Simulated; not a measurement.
A run of the program:

input.yaml

```yaml
crystal:
  lattice:
    - [4.54534955, 0.0, 0.0]
    - [0.0, 5.51961944, 0.0]
    - [0.0, 0.0, 4.90919686]
  atoms:
    - { symbol: Ti, position: [0.0, 0.17299093, 0.75] }
    - { symbol: Ti, position: [0.5, 0.32700907, 0.25] }
    - { symbol: Ti, position: [0.0, 0.82700907, 0.25] }
    - { symbol: Ti, position: [0.5, 0.67299093, 0.75] }
    - { symbol: O, position: [0.27145062, 0.38172464, 0.91864908] }
    - { symbol: O, position: [0.77145062, 0.11827536, 0.08135092] }
    - { symbol: O, position: [0.22854938, 0.11827536, 0.41864908] }
    - { symbol: O, position: [0.72854938, 0.38172464, 0.58135092] }
    - { symbol: O, position: [0.27145062, 0.61827536, 0.41864908] }
    - { symbol: O, position: [0.77145062, 0.88172464, 0.58135092] }
    - { symbol: O, position: [0.22854938, 0.88172464, 0.91864908] }
    - { symbol: O, position: [0.72854938, 0.61827536, 0.08135092] }
hamiltonian:
  xc: lda
  pseudopotentials: { kind: paw }
  hubbard: { sites: [{ species: Ti, l: d, u_eff: 6.0 }] }
kpoints:
  mp_grid: { grid: [6, 5, 6] }
  band_path:
    path:
      - [[0.0, 0.0, 0.0], [-0.5, 0.0, 0.0], [-0.5, 0.0, -0.5], [0.0, 0.0, -0.5], [0.0, 0.0, 0.0], [0.0, -0.5, 0.0], [-0.5, -0.5, 0.0], [-0.5, -0.5, -0.5], [0.0, -0.5, -0.5], [0.0, -0.5, 0.0]]
      - [[0.0, 0.0, -0.5], [0.0, -0.5, -0.5]]
      - [[-0.5, -0.5, 0.0], [-0.5, 0.0, 0.0]]
      - [[-0.5, 0.0, -0.5], [-0.5, -0.5, -0.5]]
    npoints: 10
scf:
  occupations: { method: fermi_dirac, width: 0.05 }
  n_extra_bands: 30
output:
  forces: true
  stress: true
  eigenvalues: true
  fatbands: true
```

Potentials or basis: built-in PAW.

Command:

```bash
$ dft run input.yaml --threads 4 --pin off --max-ram 11264MiB --backend cpu --events-out ev --progress --plain --runs-dir out
```

Hardware: 4 threads of Arm Neoverse V2, with other jobs on the host.

Q: How long does it take, and how much memory?

A: Wall time 25 s on 4 threads of Arm Neoverse V2 (shared host), peak memory 1.3 GiB. Counts: scf iterations 9, plane waves 2417, k points 48, bands 78.
